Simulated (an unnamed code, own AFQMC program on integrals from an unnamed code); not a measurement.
# ScF2 (quartet): AFQMC on the coupled-cluster ladder as a fragment species, def2-TZVP, part 2 of 2

unnamed code, Gaussian basis, and an in-house AFQMC program on its integrals; all values are calculated; def2-TZVP, frozen cores. Earlier steps stand in the parts before.

### Step 8. wB97M-V (unrestricted)

The input, in.yaml:

```yaml
crystal:
  periodic: [false, false, false]
  atoms:
    - {symbol: Sc, position_ang: [-0.425225, -0.170424, -0.057746]}
    - {symbol: F, position_ang: [1.387999, -1.041429, 0.292766]}
    - {symbol: F, position_ang: [-0.029974, -2.134947, -0.450420]}
basis:
  gaussian: {orbitals: def2-TZVP}
magnetization: {spin_polarized: true, initial_magnetization: 3}
hamiltonian: {xc: {name: wB97M-V}}
output: {orbitals: {seedname: orbitals}}
```

The run is started by

```bash
> dft run in.yaml --threads 1 --pin off --events-out ev --progress --plain --max-ram 5632MiB --backend cpu
```

Output, shortened:

```text
Functional definition: wB97M-V
  name "wB97M-V"
  cite "Mardirossian & Head-Gordon, J. Chem. Phys. 144, 214110 (2016) doi:10.1063/1.4952647"
  cite "Becke, J. Chem. Phys. 107, 8554 (1997) doi:10.1063/1.475007"
  cite "Vydrov & Van Voorhis, J. Chem. Phys. 133, 244103 (2010) doi:10.1063/1.3521275"
  # Of w^i u^j: cxij and so on, Table III.
[...]
  gx(w, u) = 1 - cx + cx01*u + cx10*w
  gss(w, u) = css00 + css04*u^4 + css10*w + css20*w^2 + css43*w^4*u^3
  gos(w, u) = cos00 + cos10*w + (cos20 + cos21*u)*w^2 + (cos60 + cos61*u)*w^6
[...]
      + integral(e_c_pw_mod_opposite_spin*gos(b97_w_opposite, b97_u_opposite)) + vv10(b, c)
829 factors; their error is unknown
152 factors; integrals over basis functions are off by at most 1.4e-4 eV
[...]
mean field -26131.11135825 eV, -960.3006301122 hartree, gradient 1.9e-6 eV, S^2 3.757072; 5 other end points of the search recorded, 0 dependent functions left out
reference -26131.11140703 eV, -960.3006319048 hartree; 21, 18 occupied and 86, 89 virtual orbitals, 829 factors
Total energy: -26131.11140703 eV, -960.3006319048 hartree
```

Wall time 1.9 min (1 thread of AMD EPYC 7R13 (Zen 3), shared host); peak memory 3 GiB.

From the report: ⟨S²⟩ of the determinant 3.757 (pure quartet: 3.75).

### Step 9. B2PLYP (unrestricted)

in.yaml, as its differences from that of step 8:

```diff
@@ -9,3 +9,3 @@
 magnetization: {spin_polarized: true, initial_magnetization: 3}
-hamiltonian: {xc: {name: wB97M-V}}
-output: {orbitals: {seedname: orbitals}}
+hamiltonian: {xc: {name: B2PLYP}}
+correlation: {electrons: outside_noble_gas}
```

The command is unchanged.

Output, shortened:

```text
Functional definition: B2PLYP
  name "B2PLYP"
  cite "Grimme, J. Chem. Phys. 124, 034108 (2006) doi:10.1063/1.2148954"
  cite "Becke, Phys. Rev. A 38, 3098 (1988) doi:10.1103/PhysRevA.38.3098"
  cite "Lee, Yang & Parr, Phys. Rev. B 37, 785 (1988) doi:10.1103/PhysRevB.37.785"
[...]
851 factors; integrals over basis functions are off by at most 9.4e-4 eV
[...]
mean field -26119.91463412 eV, -959.8891580899 hartree, gradient 9.1e-9 eV, S^2 3.766389; 6 other end points of the search recorded, 0 dependent functions left out
11 core orbitals not correlated: weight in the atoms' cores, before any rotation towards them, 0.720 or more for the frozen orbitals, at most 0.278 for the correlated occupied ones
reference -26119.91476568 eV, -959.8891629248 hartree; 10, 7 occupied and 86, 89 virtual orbitals, 851 factors
second order -17.23536009 eV of doubles, -0.00000000 eV of singles
Total energy: -26124.56831291 eV, -960.0601776310 hartree
```

It took 34 s on 1 thread of AMD EPYC 7R13 (Zen 3), shared host; peak memory 3 GiB.

From the report: ⟨S²⟩ of the determinant 3.766 (pure quartet: 3.75).

### Step 10. CCSD(T) on UHF

in.yaml, as its differences from that of step 9:

```diff
@@ -7,5 +7,4 @@
 basis:
-  gaussian: {orbitals: def2-TZVP}
+  gaussian: {orbitals: "def2-QZVPP.json"}
 magnetization: {spin_polarized: true, initial_magnetization: 3}
-hamiltonian: {xc: {name: B2PLYP}}
-correlation: {electrons: outside_noble_gas}
+correlation: {method: ccsd_t, electrons: outside_noble_gas}
```

The run is started by

```bash
> dft run in.yaml --threads 1 --pin off --events-out ev --progress --plain --max-ram 16896MiB --backend cuda --devices 0, --max-vram 18GiB
```

Output, shortened:

```text
Functional definition: HF
  name "HF"
  cite "Fock, Z. Phys. 61, 126 (1930) doi:10.1007/BF01340294"
  parent pbe
[...]
1335 factors; integrals over basis functions are off by at most 1.0e-3 eV
[...]
mean field -26087.95277618 eV, -958.7145814753 hartree, gradient 1.7e-6 eV, S^2 3.768640; 35 other end points of the search recorded, 0 dependent functions left out
determinant -26087.95277618 eV, -958.7145814753 hartree, with singles and doubles -26103.61362631 eV, -959.2901071022 hartree
determinant -26087.95240165 eV, -958.7145677114 hartree, with singles and doubles -26103.61341028 eV, -959.2900991630 hartree
determinant -26087.91964702 eV, -958.7133640011 hartree, with singles and doubles -26103.62631456 eV, -959.2905733867 hartree
determinant -26087.86122810 eV, -958.7112171451 hartree, with singles and doubles -26103.73297298 eV, -959.2944930113 hartree
[...]
determinant -26087.85440205 eV, -958.7109662926 hartree, with singles and doubles -26103.64790567 eV, -959.2913668452 hartree
determinant -26087.64312824 eV, -958.7032021233 hartree, with singles and doubles -26103.48170907 eV, -959.2852592329 hartree
determinant -26087.42682944 eV, -958.6952532888 hartree, with singles and doubles -26103.28377267 eV, -959.2779852045 hartree
[...]
11 core orbitals not correlated, not the lowest: weight in the atoms' cores, before any rotation towards them, 0.703 or more for the frozen orbitals, at most 0.295 for the correlated occupied ones
reference -26087.86122814 eV, -958.7112171466 hartree; 10, 7 occupied and 186, 189 virtual orbitals, 1335 factors
second order -15.62102452 eV of doubles, -0.00000000 eV of singles
cycle   1  -15.32088708 eV  change   -8.0e-2 eV  update   8.2e-2
[...]
cycle  17  -15.79108409 eV  change   -3.0e-6 eV  update   5.1e-6
perturbative correction -0.55019871 eV, -0.0202194298 hartree
WARN: these amplitudes may be one of several solutions (largest doubles amplitude 0.03, level shift 1.72 eV)
Total energy: -26104.20251094 eV, -959.3117482132 hartree
```

Run time: 2.5 min. Hardware: 1 × NVIDIA H100 80GB HBM3 with 1 thread of AMD EPYC 7R13 (Zen 3), shared host; peak host memory 3 GiB.

From the report: ⟨S²⟩ of the determinant 3.789 (pure quartet: 3.75); correlation -16.3413 eV; T1 0.022; largest double amplitude 0.03. The report flags that the cluster equations may have other roots.

### Step 11. Phaseless AFQMC, CISD trial on UHF

It reads the integrals that the CCSD(T) run on this determinant wrote.

The run is started by

```bash
> afqmc ham --method phaseless --trial cisd --walkers 1800 --populations 20 --least-time 60 --time-step 0.005 --steps-per-block 50 --equilibration-blocks 40 --max-blocks 4000 --target-error 0.00024 --factor-cut 1e-05 --start spin_pure --seed 3298 --release-times 0.24,0.6,1.2,1.8,2.6 --release-step 0.04 --release-every 4 --taylor-order 6
```

Output:

```text
orbitals 96  electrons 10 7  factors 733 of 851
reference energy -958.68249151 Eh
CCSD correlation -0.53143671 Eh in 17 cycles, weight of the determinant in the CISD state 0.8782
energy of the start -959.210209 Eh
 block  time / (1/Eh)  mean weight  energy / Eh
     1     0.250  0.9989  -959.212822
     2     0.500  1.0006  -959.219648
     3     0.750  0.9996  -959.225552
     4     1.000  0.9997  -959.229140
     5     1.250  1.0005  -959.230274
     6     1.500  1.0007  -959.228155
     7     1.750  1.0003  -959.228387
     8     2.000  0.9994  -959.230537
     9     2.250  1.0000  -959.232373
    10     2.500  0.9997  -959.231119
    13     3.250  0.9998  -959.227017
    17     4.250  1.0001  -959.227675
    21     5.250  0.9994  -959.228390
    25     6.250  1.0002  -959.228107
    29     7.250  0.9987  -959.231492
    33     8.250  1.0003  -959.227713
    37     9.250  0.9991  -959.228584
    41    10.250  0.9996  -959.230612
    45    11.250  0.9993  -959.225765
    49    12.250  0.9997  -959.226356
    53    13.250  0.9994  -959.230482
    57    14.250  0.9994  -959.227878
    61    15.250  1.0002  -959.230064
    65    16.250  1.0006  -959.232069
    69    17.250  0.9998  -959.229281
    73    18.250  1.0005  -959.232708
    77    19.250  0.9987  -959.226932
    81    20.250  0.9995  -959.229133
    85    21.250  1.0011  -959.229804
    89    22.250  0.9983  -959.226358
    93    23.250  1.0003  -959.226493
    97    24.250  1.0003  -959.227186
   101    25.250  0.9997  -959.229194
   105    26.250  1.0010  -959.228775
   109    27.250  1.0008  -959.227435
   113    28.250  0.9993  -959.230530
   117    29.250  1.0001  -959.230153
   121    30.250  1.0008  -959.226778
   125    31.250  0.9997  -959.232149
   129    32.250  0.9999  -959.229368
   133    33.250  1.0003  -959.229740
   137    34.250  0.9997  -959.231677
   141    35.250  1.0006  -959.228248
   145    36.250  1.0015  -959.230252
   149    37.250  1.0006  -959.227153
   153    38.250  1.0019  -959.228745
   157    39.250  0.9995  -959.232826
   161    40.250  1.0000  -959.231100
   165    41.250  0.9992  -959.228497
   169    42.250  1.0002  -959.229103
error from the spread of 20 populations
released: time / (1/Eh)  energy / Eh  error  mean overlap
  0.24  -959.230792  0.000332  0.9899
  0.60  -959.230796  0.000235  0.9815
  1.20  -959.232081  0.000409  0.9576
  1.80  -959.210800  0.020277  0.9592
  2.60  -959.232377  0.001240  0.9299
energy -959.228800 +/- 0.000251 Eh
```

Hardware: 1 × NVIDIA H100 80GB HBM3 with 2 threads of AMD EPYC 7R13 (Zen 3), shared host.

Energy -26101.9454 ± 0.0068 eV. Caveats: constraint bias not in the error; other roots.

### Step 12. All levels side by side

On the UHF determinant, counted from CCSD(T) (a yardstick, not exact):

```
                                                level  energy (eV)  from CCSD(T) (meV)  statistical error (meV)
                                                   HF  -26087.0796            +14905.7                                  
                                                  MP2  -26101.2693              +716.0                                  
                                                 CCSD  -26101.5407              +444.6                                  
                                              CCSD(T)  -26101.9852                 0.0                                  
Phaseless AFQMC, CISD trial, step 0.005, 1800 walkers  -26101.9454               +39.9                      6.8
```

The functionals' totals stand on their own zeros and serve differences with other points: PBE -26122.865 eV; r2SCAN -26130.872 eV; PBE0 -26123.462 eV; B3LYP -26134.383 eV; wB97M-V -26131.111 eV; B2PLYP -26124.568 eV.

### Step 13. Summary of results

This closing draws on all 2 parts.

```
                                       quantity            value
Phaseless AFQMC, CISD trial on UHF from CCSD(T)  +39.9 ± 6.8 meV
```

In words: On UHF the phaseless walk with the CISD trial lies +39.9 meV from CCSD(T), 6 times its error bar. Error bars are statistical and leave out the constraint, the time step and what remains of the start.
